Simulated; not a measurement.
**Np⁴⁷⁺ in [Kr] 4d10: an all-electron calculation**

One table from this session's results is given with a row withheld; the runs are named, their logs left out.

The numbers are computed with a radial shooting solver on a logarithmic mesh, Libxc functionals (Dirac Kohn-Sham, PBE, spin-unpolarised, spherical densities, point nucleus), except any that are marked as measured or tabulated.

## What is computed

* element: neptunium (Z = 93)
* charge: +47
* electrons: 46
* configuration: [Kr] 4d10

The outer shells:

Np⁴⁷⁺
```
[Kr] core
4d [↑↓][↑↓][↑↓][↑↓][↑↓]
```

Set-up of the first run:

Settings of this run:

```text
Z 93
configuration [Kr] 4d10
relativity Dirac
functional pbe,pbe
spin unpolarised
j_filling energy
nucleus point
c 137.035999084
```

Among the steps run: Self-consistent calculation.

One table of the session follows, with a row left open; its other results are not shown here.

It belongs to the step «Shells». Radial moments (bohr):

```
level      <r>  outermost maximum (interpolated)  90 % within  nodes
1s1/2  0.01342                           0.00795       0.0249      0
2s1/2  0.05555                            0.0477       0.0880      1
2p1/2        ?                                 ?            ?      ?
2p3/2  0.05531                            0.0430       0.0899      0
3s1/2   0.1438                             0.134        0.212      2
3p1/2   0.1350                             0.124        0.204      1
3p3/2   0.1530                             0.142        0.229      1
3d3/2   0.1319                             0.109        0.204      0
3d5/2   0.1371                             0.114        0.211      0
4s1/2   0.2959                             0.290        0.421      3
4p1/2   0.2918                             0.285        0.420      2
4p3/2   0.3202                             0.314        0.458      2
4d3/2   0.3086                             0.298        0.451      1
4d5/2   0.3164                             0.306        0.461      1
```

Q: Estimate the row for 2p1/2 from the others.

**Answer.** <r>: 0.04494; outermost maximum (interpolated): 0.0340; 90 % within: 0.0762; nodes: 0. In the column «<r>» it lies between 1s1/2 (0.01342) and 2p3/2 (0.05531).

Timing: the run behind this took 0.1 s (wall time) on one thread (processor not recorded).
